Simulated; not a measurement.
**Mg7FeO8: starts and ends of a spin-polarised SCF**

Wanted: the lowest electronic state of Mg7FeO8 in this cell. One SCF may end in a higher state, so several starts are tried. System: Mg7FeO8, a supercell of a measured crystal with one cation replaced (not relaxed); the cell holds 16 atoms. One Mg of COD entry 9006759 is replaced by Fe, with no charge compensation.

Computed with an electronic-structure code (DFT LDA, PAW, plane waves, scalar-relativistic, unless a step's input says otherwise).

## (1) The system as given

It takes space group P4/mmm (No. 123, tetragonal). Conventional cell: a = 4.275 Å, b = 4.275 Å, c = 8.550 Å, α = 90.00°, β = 90.00°, γ = 90.00°. Mg (site symmetry 4/mmm) is surrounded by 6 O at 2.14 Å. Around O (site symmetry 4mm) lie 6 Mg at 2.14 Å. Fe (site symmetry 4/mmm) is surrounded by 6 O at 2.14 Å. Around O (site symmetry 4mm) lie 1 Fe at 2.14 Å and 5 Mg at 2.14 Å. Mg (site symmetry 2mm) has 6 O at 2.14 Å as nearest neighbours. Around O (site symmetry mmm) lie 4 Mg at 2.14 Å and 2 Fe at 2.14 Å. Only part of the 9 independent sites is listed.

Structure file:

```cif
data_structure
_symmetry_space_group_name_H-M 'P 1'
_symmetry_Int_Tables_number 1
_cell_length_a 8.5500
_cell_length_b 4.2750
_cell_length_c 4.2750
_cell_angle_alpha 90.000
_cell_angle_beta 90.000
_cell_angle_gamma 90.000
_cell_volume 156.26
loop_
_atom_site_label
_atom_site_type_symbol
_atom_site_fract_x
_atom_site_fract_y
_atom_site_fract_z
_atom_site_occupancy
Mg1 Mg 0.00000 0.00000 0.00000 1
Mg2 Mg 0.50000 0.00000 0.00000 1
O1 O 0.25000 0.00000 0.00000 1
O2 O 0.75000 0.00000 0.00000 1
Fe1 Fe 0.00000 0.50000 0.50000 1
Mg3 Mg 0.50000 0.50000 0.50000 1
O3 O 0.25000 0.50000 0.50000 1
O4 O 0.75000 0.50000 0.50000 1
Mg4 Mg 0.25000 0.00000 0.50000 1
Mg5 Mg 0.75000 0.00000 0.50000 1
O5 O 0.00000 0.00000 0.50000 1
O6 O 0.50000 0.00000 0.50000 1
Mg6 Mg 0.25000 0.50000 0.00000 1
Mg7 Mg 0.75000 0.50000 0.00000 1
O7 O 0.00000 0.50000 0.00000 1
O8 O 0.50000 0.50000 0.00000 1
```

In tables a label like O16 counts atoms in the order of input.yaml; a structure file may count by element.

Planned first: usual moment, plain SCF; no spin polarisation; spin on, no moments given (the program may seed its own), plain SCF. What is tried next depends on their ends.

A plain SCF has the search for lower states switched off and ends at the first converged state. Ends within 0.2 meV/atom and 0.1 μB count as one state.

Site moments are integrals over atomic spheres and don't add up to the total.

## (2) Usual moment, plain SCF

input.yaml reads:

```yaml
crystal:
  lattice:
    - [8.55, 0.0, 0.0]
    - [0.0, 4.275, 0.0]
    - [0.0, 0.0, 4.275]
  atoms:
    - { symbol: Mg, position: [0.0, 0.0, 0.0] }
    - { symbol: Mg, position: [0.5, 0.0, 0.0] }
    - { symbol: O, position: [0.25, 0.0, 0.0] }
    - { symbol: O, position: [0.75, 0.0, 0.0] }
    - { symbol: Fe, position: [0.0, 0.5, 0.5], spin: 4.0 }
    - { symbol: Mg, position: [0.5, 0.5, 0.5] }
    - { symbol: O, position: [0.25, 0.5, 0.5] }
    - { symbol: O, position: [0.75, 0.5, 0.5] }
    - { symbol: Mg, position: [0.25, 0.0, 0.5] }
    - { symbol: Mg, position: [0.75, 0.0, 0.5] }
    - { symbol: O, position: [0.0, 0.0, 0.5] }
    - { symbol: O, position: [0.5, 0.0, 0.5] }
    - { symbol: Mg, position: [0.25, 0.5, 0.0] }
    - { symbol: Mg, position: [0.75, 0.5, 0.0] }
    - { symbol: O, position: [0.0, 0.5, 0.0] }
    - { symbol: O, position: [0.5, 0.5, 0.0] }
magnetization:
  spin_polarized: true
hamiltonian:
  xc: lda
  pseudopotentials: { kind: paw }
basis:
  ecutwfc: 420
kpoints:
  mp_grid: { grid: [1, 2, 2] }
scf:
  occupations: { method: gaussian, width: 0.01 }
  lower_state_search: "off"
output:
  forces: true
  stress: true
```

Run with:

```bash
$ dft run input.yaml --threads 4 --pin off --max-ram 9216MiB --backend cpu --events-out ev --progress --plain --runs-dir out
```

Output:

```text
Engine: dft, x86_64-unknown-linux-gnu
Pseudopotentials: kind: paw
Pseudopotential: Mg, paw, valence charge 10, recommended cutoff 420 eV (normal), Mg.paw
Pseudopotential: O, paw, valence charge 6, recommended cutoff 420 eV (normal), O.paw
Pseudopotential: Fe, paw, valence charge 16, recommended cutoff 420 eV (normal), Fe.paw
Functional definition: SPW92
  exchange = slater_x
  correlation = pw_c
Crystal: 16 atoms, lattice volume = 156.257 Å³
Basis set: ecut = 420 eV, 3061 PW (Γ)
Bands: 85, of which v1, the nominal top of the filled ones, is band 67 counted from 1 (66 counted from 0)
Symmetry: 16 space group operations
Space group: P4/mmm (ITA 123), of the structure as read, at distance tolerance 5.4e-5 Å
Magnetic group: BNS 123.339 (UNI 999), of the structure as read, at distance tolerance 5.4e-5 Å
k-points: 3 of 4
Non-local potential: Mg, projectors of the file, l = 0: 3, l = 1: 2, l = 2: 1
Non-local potential: O, projectors of the file, l = 0: 2, l = 1: 2, l = 2: 1
Non-local potential: Fe, projectors of the file, l = 0: 3, l = 1: 2, l = 2: 3, l = 3: 1
PAW form: soft (Blöchl's): semilocal exchange-correlation on the pseudo side does not see the compensation charge
PAW frozen core: Mg, regenerated for the run's functional, and the local potential with it (the file was generated under x = pbe(κ = 0.804, μ = 0.2195149727645171), c = pbe(β = 0.06672455060314922))
PAW frozen core: O, regenerated for the run's functional, and the local potential with it (the file was generated under x = pbe(κ = 0.804, μ = 0.2195149727645171), c = pbe(β = 0.06672455060314922))
PAW frozen core: Fe, regenerated for the run's functional, and the local potential with it (the file was generated under x = pbe(κ = 0.804, μ = 0.2195149727645171), c = pbe(β = 0.06672455060314922))
PAW one-centre angular grid: Mg, 110 points (default); XC on 64 Gauss nodes
PAW one-centre angular grid: O, 110 points (default); XC on 64 Gauss nodes
PAW one-centre angular grid: Fe, 590 points (default); XC on 64 Gauss nodes
Initial density: superposition of atomic densities (chi_scale 0.1, normalization cell, long waves kept (reshape's long-wave potential 0.02 eV rms))
Starting moments: Σ|m| = 4 μB on 1 of 16 sites
Initial wavefunctions: pseudopotential atomic-orbital guess
Functional: x = slater, c = lda
SCF iter   1: F=—  HF=-22197.225206 eV  |F-HF|=—  |Δ(HF+E_count)|=         —  Δρ=1.21e-1 (↑4.51e-2 ↓1.21e-1)  dr2=3.03e1  dr2_m=4.02e0  M=2.000 μB ∫|m|=2.324 μB  β_m=0.30  ethr=3.10e-3  ⟨swp⟩=6.3  Hψ=1908  notcnv=0  defer=2
preconditioner: auto → Resta (q_TF=auto, 2.659 Å⁻¹)  ε∞=4.1  [insulator: Δε(μ)=0.027 eV  Ē_g=14.084 eV  σ=0.010 eV  W_gap=0.95  n_scr=54 (ndim 8)  ℏωp=24.9 eV  f_vac=0.000  D(μ)=8.94/eV (n_scr^D=76)  ε∞_Penn≈4.1]
spin=Collinear: Resta preconditioning applied to the charge; magnetization (m = ρ↑ − ρ↓) channel mixes plain (no charge-response kernel on spin).
SCF iter   2: F=—  HF=-22194.463165 eV  |F-HF|=—  |Δ(HF+E_count)|=    2.76e0  Δρ=3.86e-2 (↑3.86e-2 ↓3.68e-2)  dr2=7.30e0  dr2_m=2.30e-2  M=4.000 μB ∫|m|=4.037 μB  β_m=0.30  ethr=3.10e-3  ⟨swp⟩=3.7  Hψ=1101  notcnv=0  defer=64
SCF iter   3: F=—  HF=-22193.946476 eV  |F-HF|=—  |Δ(HF+E_count)|=   5.17e-1  Δρ=2.54e-2 (↑2.11e-2 ↓2.54e-2)  dr2=1.32e0  dr2_m=2.47e-1  M=3.500 μB ∫|m|=3.540 μB  β_m=0.30  ethr=3.10e-3  ⟨swp⟩=2.5  Hψ=983  notcnv=0  defer=69
Mixer restart at iter 3: flushing history
spin-set hold released at iteration 3 (the charge has settled, or the pull on large starting moments outlasts its swing): the magnetisation degrees of freedom join the quasi-Newton model from the next iteration; the mixer history was flushed
SCF iter   4: F=—  HF=-22193.889907 eV  |F-HF|=—  |Δ(HF+E_count)|=   5.66e-2  Δρ=1.78e-2 (↑1.61e-2 ↓1.78e-2)  dr2=7.05e-1  dr2_m=1.29e-1  M=3.500 μB ∫|m|=3.546 μB  β_m=0.65  ethr=9.85e-4  ⟨swp⟩=2.0  Hψ=594  notcnv=0  defer=70
SCF iter   5: F=—  HF=-22193.900217 eV  |F-HF|=—  |Δ(HF+E_count)|=   1.03e-2  Δρ=3.90e-3 (↑3.62e-3 ↓3.90e-3)  dr2=6.48e-2  dr2_m=7.93e-4  M=3.500 μB ∫|m|=3.557 μB  β_m=0.59  ethr=5.26e-4  ⟨swp⟩=2.2  Hψ=833  notcnv=0  defer=70
SCF iter   6: F=—  HF=-22193.885163 eV  |F-HF|=—  |Δ(HF+E_count)|=   1.51e-2  Δρ=1.82e-3 (↑1.80e-3 ↓1.82e-3)  dr2=1.49e-2  dr2_m=1.47e-4  M=3.500 μB ∫|m|=3.564 μB  β_m=0.62  ethr=4.84e-5  ⟨swp⟩=2.8  Hψ=1047  notcnv=0  defer=70
SCF iter   7: F=—  HF=-22193.883617 eV  |F-HF|=—  |Δ(HF+E_count)|=   1.55e-3  Δρ=7.12e-4 (↑5.82e-4 ↓7.12e-4)  dr2=1.82e-3  dr2_m=2.74e-5  M=3.500 μB ∫|m|=3.564 μB  β_m=0.60  ethr=1.11e-5  ⟨swp⟩=2.5  Hψ=826  notcnv=0  defer=70
SCF iter   8: F=—  HF=-22193.883395 eV  |F-HF|=—  |Δ(HF+E_count)|=   2.22e-4  Δρ=2.13e-4 (↑2.13e-4 ↓1.82e-4)  dr2=1.65e-4  dr2_m=6.21e-6  M=3.500 μB ∫|m|=3.564 μB  β_m=0.72  ethr=1.36e-6  ⟨swp⟩=2.0  Hψ=671  notcnv=0  defer=70
SCF iter   9: F=—  HF=-22193.883439 eV  |F-HF|=—  |Δ(HF+E_count)|=   4.37e-5  Δρ=1.08e-4 (↑1.08e-4 ↓8.79e-5)  dr2=4.42e-5  dr2_m=5.76e-7  M=3.500 μB ∫|m|=3.564 μB  β_m=0.81  ethr=1.23e-7  ⟨swp⟩=2.0  Hψ=701  notcnv=0  defer=70
SCF iter  10: F=—  HF=-22193.883419 eV  |F-HF|=—  |Δ(HF+E_count)|=   2.00e-5  Δρ=4.39e-5 (↑4.39e-5 ↓4.33e-5)  dr2=8.64e-6  dr2_m=1.41e-8  M=3.500 μB ∫|m|=3.565 μB  β_m=0.64  ethr=3.30e-8  ⟨swp⟩=2.0  Hψ=855  notcnv=0  defer=70
SCF iter  11: F=—  HF=-22193.883417 eV  |F-HF|=—  |Δ(HF+E_count)|=   2.13e-6  Δρ=8.59e-6 (↑7.02e-6 ↓8.59e-6)  dr2=2.39e-7  dr2_m=7.27e-9  M=3.500 μB ∫|m|=3.565 μB  β_m=0.82  ethr=6.44e-9  ⟨swp⟩=2.2  Hψ=649  notcnv=0  defer=70
SCF iter  12: F=-22193.883417 eV  HF=-22193.883417 eV  |F-HF|=2.76e-8  |Δ(HF+E_count)|=   8.56e-8  Δρ=2.86e-6 (↑2.78e-6 ↓2.86e-6)  dr2=3.43e-8  dr2_m=2.10e-10  M=3.500 μB ∫|m|=3.565 μB  ethr=7.46e-11  ⟨swp⟩=3.8  Hψ=1421  notcnv=0
the last iteration of the SCF fills more bands at one k-point than at another: 68 at σ=↑ k=2 and 69 at σ=↑ k=0; 64 at σ=↓ k=2 and 67 at σ=↓ k=0 (a band counts as filled where it holds over half of its capacity, the bands of one level by their mean; [...]
SCF 1 converged in 12 iterations: F = -22193.883417 eV  dr2 = 3.43e-8
SCF converged after 12 iterations
Magnetization: 3.5000 μB (68.7500 up, 65.2500 down)
Absolute magnetization: 3.5649 μB (∫|ρ↑−ρ↓|, with the PAW one-centre terms)
Spin contamination: 0.0223 ħ² per cell (⟨S²⟩ above its minimum at these occupations)
Per-site moments (μB) at R_I (Å): [(-0.0003634821158518873, 0.8817187500000001), (-0.0001391151661602597, 0.8817187500000001), (0.0005475243191428437, 0.8817187500000001), (0.0005475243191429296, 0.8817187500000001), (3.0048475223610076, 0.8817187500000001), (0.004520566971445977, 0.8817187500000001), (0.05034991646100187, 0.8817187500000001), (0.05034991646100253, 0.8817187500000001), (-0.00043608892612590725, 0.8817187500000001), (-0.0004360889261259716, 0.8817187500000001), (0.075102610309649, 0.8817187500000001), (0.006564636814503753, 0.8817187500000001), (-0.00043608892612634863, 0.8817187500000001), (-0.00043608892612639845, 0.8817187500000001), (0.07510261030964863, 0.8817187500000001), (0.006564636814503693, 0.8817187500000001)]
Free energy (F): -22193.883417 eV
Harris-Foulkes:  -22193.883417 eV  (|F-HF|=2.76e-8)
Internal energy: -22193.883417 eV  (E = F + TS)
E sigma→0 (E₀):  -22193.883417 eV
Fermi energy:    10.854995 eV
--- Per-component energies (eV) ---
  E_band       = -2415.653548
  E_kinetic    = 2289.882452
  E_local      = -14288.196480  (includes V_loc(G=0)·N_el)
  E_nonlocal   = 1300.998345
  E_hartree    = 5124.042673
  E_xc         = -908.215143
  E_vxc        = -1172.140997  (∫ρ·V_xc dr)
  E_paw        = -4383.341045  (= ΣΔE_a)
  E_vpaw       = -794.296598  (= ΣTr[D̂ρ^β])
  E_aug_tail   = 0.020587  (compensation charges beyond the density's cutoff)
  E_ewald      = -11331.305068
  E_core_change = 2.230263  (= ΣΔE_core)
  E_smearing   = -0.000000  (= −TS)
  E_closure    = 0.000000  (closes the sum)
  Σ components = -22193.883417   (vs F -22193.883417, Δ=0.00e0)
--- Forces (eV/Å), atoms counted from 1 ---
  atom   1  Mg    -0.00000000    -0.00000000     0.00000000
  atom   2  Mg    -0.00000000     0.00000000     0.00000000
  atom   3  O     -0.11886384     0.00000000     0.00000000
  atom   4  O      0.11886384    -0.00000000     0.00000000
  atom   5  Fe     0.00000000     0.00000000     0.00000000
  atom   6  Mg     0.00000000     0.00000000     0.00000000
  atom   7  O      0.62779855    -0.00000000     0.00000000
  atom   8  O     -0.62779855     0.00000000     0.00000000
  atom   9  Mg    -0.04437119     0.00000000     0.00000000
  atom  10  Mg     0.04437119    -0.00000000     0.00000000
  atom  11  O      0.00000000     0.00000000     0.00000000
  atom  12  O      0.00000000     0.00000000     0.00000000
  atom  13  Mg    -0.04437119    -0.00000000     0.00000000
  atom  14  Mg     0.04437119     0.00000000     0.00000000
  atom  15  O      0.00000000    -0.00000000     0.00000000
  atom  16  O     -0.00000000     0.00000000     0.00000000
  max |Σ_I F_I| component: 1.39e-17 eV/Å
--- Stress (GPa, compression-positive) ---
       -9.999357       0.000000       0.000000
        0.000000     -14.218160       0.000000
        0.000000       0.000000     -14.218160
  P = ⅓ Tr σ = -12.8119 GPa (-128.119 kbar)
```

Wall time 10 s (4 threads of Intel Xeon at 2.50GHz (Skylake/Cascade Lake), shared host); peak memory 0.49 GiB.


(Continued in part 2 of 2.)
